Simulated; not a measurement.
# I: single points about a listed cell, part 2 of 2

A set of self-consistent runs on I under random distortions, further strains and shifts, swapped elements, distortions that keep the symmetry, other functionals, to map its energy surface near the listed cell.

DFT PBE, scalar-relativistic, plane waves, PAW. Earlier steps stand in the parts before.

## 11. One element swapped, cell strained: I → Cl

Input file input.yaml:

```yaml
crystal:
  lattice:
    - [-1.3917339876, 1.3917339876, 3.6696381503]
    - [1.3917339876, -1.3917339876, 3.6696381503]
    - [1.3917339876, 1.3917339876, -3.6696381503]
  atoms:
    - { symbol: Cl, position: [0.0, 0.0, 0.0] }
basis:
  ecutwfc: 420
kpoints:
  mp_grid: { grid: [20, 20, 20] }
hamiltonian:
  xc: pbe
scf:
  occupations: { method: gaussian, width: 0.1 }
output:
  forces: true
  stress: true
  eigenvalues: true
  write_density: true
  write_potential: true
  elf: true
  volumetric_format: npy
```

Started as:

```bash
dft run input.yaml --threads 1 --pin off --max-ram 1331MiB --backend cpu --events-out ev --progress --plain --runs-dir out
```

What it wrote (excerpt; [...] marks lines left out):

```text
Warning: RAYON_NUM_THREADS=1 ignored (pool sized by the plan → 1); use --threads N
[...]
Pseudopotentials: kind: paw
Pseudopotential: Cl, paw, valence charge 7, recommended cutoff 420 eV (normal), Cl.paw
Functional definition: PBE
[...]
Crystal: 1 atoms, lattice volume = 28.431 Å³
Basis set: ecut = 420 eV, 561 PW (Γ), exchange–correlation on 60×60×60 points (8 copies of the dense FFT grid, shifted against one another)
Bands: 8, of which v1, the nominal top of the filled ones, is band 4 counted from 1 (3 counted from 0)
Symmetry: 16 space group operations
Space group: I4/mmm (ITA 139), of the structure as read, at distance tolerance 3.1e-5 Å
k-points: 641 of 8000
[...]
SCF iter   1: F=—  HF=-1079.056322 eV  |F-HF|=—  |Δ(HF+E_count)|=         —  Δρ=2.49e-3  dr2=1.10e-3  ethr=1.77e-3  ⟨swp⟩=7.6  Hψ=43622  notcnv=0
[...]
SCF iter   6: F=-1079.055685 eV  HF=-1079.055685 eV  |F-HF|=1.36e-12  |Δ(HF+E_count)|=  1.50e-11  Δρ=5.62e-8  dr2=4.61e-13  ethr=6.64e-12  ⟨swp⟩=5.2  Hψ=24246  notcnv=0
[...]
SCF converged after 6 iterations
Free energy (F): -1079.055685 eV
[...]
E sigma→0 (E₀):  -1079.052928 eV
Entropy (-TS):   -0.005513 eV (-5.513 meV/atom)
Fermi energy:    0.605899 eV
[...]
--- Forces (eV/Å), atoms counted from 1 ---
  atom   1  Cl    -0.00000000     0.00000000    -0.00000000
[...]
--- Stress (GPa, compression-positive) ---
       -6.267563      -0.000000       0.000000
       -0.000000      -6.267563       0.000000
        0.000000       0.000000       0.644381
  P = ⅓ Tr σ = -3.9636 GPa (-39.636 kbar)
--- Band table (eV; the first three rows and the last of 641) ---
  k-point 0: bands = ["-14.6140", "-1.2624", "1.2616", "1.2616", "7.4404", "11.6142", "12.1315", "17.4016"]
[...]
```

Run time: 23 s. Hardware: 1 thread of Arm Neoverse N1, shared host; peak memory 0.42 GiB.

Axes a, b and c in the maps are those of this run's conventional cell (a, b, c = 2.783, 2.783, 7.339 Å).

Density in a lattice plane of the grid's cell (edges 2.78 and 7.34 Å, at 0.000 of the third edge), which holds Cl.

Ten even steps from '0' (-0.24 e/Å³) to '9' (1.74 e/Å³):
```
9984222489
8742212247
3221111122
1111111111
1111111111
1111111111
1111111111
1111111111
1111222111
1111222111
1111222111
1111111111
1111111111
1111111111
1111111111
1111111111
3221111122
8742212247
9984222489
0595323595
```
Columns run along the first of these edges and rows up along the second, over one cell in 10 and 20 even steps from the bottom left corner. Atoms in the plane (fractional): Cl at (0.00, 0.00).

ELF in the same plane.

Ten even steps from '0' (0.00) to '9' (0.93):
```
8898515898
9997313799
9985101589
6641000146
0000000000
0000000000
0000000000
0000111000
0001111100
0001222100
0001111100
0000111000
0000000000
0000000000
0000000000
6641000146
9985101589
9997313799
8898515898
2588525885
```
Columns run along the first of these edges and rows up along the second, over one cell in 10 and 20 even steps from the bottom left corner. Atoms in the plane (fractional): Cl at (0.00, 0.00).

Both are smooth fields of the valence electrons: close to the nuclei they are not physical.

Maxima of ELF outside the ion cores: 0.93 beside Cl, off the lines to its neighbours, 0.8 Å from Cl.

## 12. Changing settings: ecutrho_ratio 9, dispersion d3bjatm

input.yaml: that of step 11 with these lines changed.

```diff
@@ -9,2 +9,3 @@
   ecutwfc: 420
+  ecutrho_ratio: 9
 kpoints:
@@ -13,2 +14,3 @@
   xc: pbe
+  dispersion: d3bjatm
 scf:
@@ -17,7 +19,3 @@
   forces: true
+  eigenvalues: true
   stress: true
-  eigenvalues: true
-  write_density: true
-  write_potential: true
-  elf: true
-  volumetric_format: npy
```

Started as:

```bash
dft run input.yaml --threads 1 --pin off --max-ram 1331MiB --backend cpu --events-out ev --progress --plain --runs-dir out
```

What it wrote (excerpt; [...] marks lines left out):

```text
Warning: RAYON_NUM_THREADS=1 ignored (pool sized by the plan → 1); use --threads N
[...]
Pseudopotentials: kind: paw
Pseudopotential: Cl, paw, valence charge 7, recommended cutoff 420 eV (normal), Cl.paw
Functional definition: PBE
[...]
Crystal: 1 atoms, lattice volume = 28.431 Å³
Basis set: ecut = 420 eV, 561 PW (Γ), FFT grids on a1+a3, a2+a3, a3, exchange–correlation on 60×60×90 points (8 copies of the dense FFT grid, shifted against one another)
Bands: 8, of which v1, the nominal top of the filled ones, is band 4 counted from 1 (3 counted from 0)
Symmetry: 16 space group operations
Space group: I4/mmm (ITA 139), of the structure as read, at distance tolerance 3.1e-5 Å
k-points: 641 of 8000
[...]
SCF iter   1: F=—  HF=-1079.205137 eV  |F-HF|=—  |Δ(HF+E_count)|=         —  Δρ=2.49e-3  dr2=1.10e-3  ethr=1.77e-3  ⟨swp⟩=7.7  Hψ=43661  notcnv=0
[...]
SCF iter   6: F=-1079.204494 eV  HF=-1079.204494 eV  |F-HF|=2.05e-12  |Δ(HF+E_count)|=  1.89e-11  Δρ=5.97e-8  dr2=6.30e-13  ethr=6.26e-12  ⟨swp⟩=2.2  Hψ=17773  notcnv=0
[...]
SCF converged after 6 iterations
Free energy (F): -1079.204494 eV
[...]
E sigma→0 (E₀):  -1079.201737 eV
Entropy (-TS):   -0.005513 eV (-5.513 meV/atom)
Fermi energy:    0.605899 eV
[...]
--- Forces (eV/Å), atoms counted from 1 ---
  atom   1  Cl    -0.00000000    -0.00000000     0.00000000
[...]
--- Stress (GPa, compression-positive) ---
       -7.138652      -0.000000       0.000000
       -0.000000      -7.138652      -0.000000
        0.000000       0.000000      -0.449264
  P = ⅓ Tr σ = -4.9089 GPa (-49.089 kbar)
--- Band table (eV; the first three rows and the last of 641) ---
  k-point 0: bands = ["-14.6140", "-1.2624", "1.2616", "1.2616", "7.4404", "11.6142", "12.1315", "17.4016"]
[...]
```

It took 15 s on 1 thread of Arm Neoverse N1, shared host; peak memory 0.45 GiB.

| run | ending | energy change | pressure (GPa) | gap (eV) | force (eV/Å) | cycles | time |
| --- | --- | --- | --- | --- | --- | --- | --- |
| step 11 | converged | 0 | -4.0 | 0.00 | 0.00 | 6 | 23 s |
| variant | converged | -148.8 meV/atom (offset of the dispersion model) | -4.9 | 0.00 | 0.00 | 6 | 15 s |

Changing the numerical grids and dispersion term moves the energy by -148.8 meV/atom, and the pressure goes from -4.0 to -4.9 GPa.

## 13. Summary of results

The summary covers parts 1 to 2.

| step | case | energy (meV/atom) | pressure (GPa) | largest force (eV/Å) | gap on the mesh (eV) |
| --- | --- | --- | --- | --- | --- |
| 2 | random moves and strain, cell strained | +0.0 | -0.6 | 0.00 | 0.00 |
| 3 | a change within the space group | +7.9* | -1.0 | 0.00 | 0.00 |
| 6 | a distortion of lower symmetry | +1.7* | 1.5 | 0.00 | 0.00 |
| 9 | another functional, on a distorted cell: r2SCAN | n/a | -2.3 | 0.00 | 0.00 |
| 11 | one element swapped, cell strained: I → Cl | n/a | -4.0 | 0.00 | 0.00 |

Energies are counted from step 2, with the smearing taken to zero; a star marks another k mesh, which can shift energies by itself, so starred rows don't rank against the others. Other atoms or functionals have another zero of energy (n/a). A gap of 0.00 means none on the mesh at this level.

**Reading.** With one atom in the cell, moving it shifts the whole crystal, so no force arises from that. The distorted cells of the listed formula and level show no gap on the mesh. The runs treat I without spin-orbit coupling. Spin polarisation is off in the runs that give these values; a magnetic solution could lie lower.
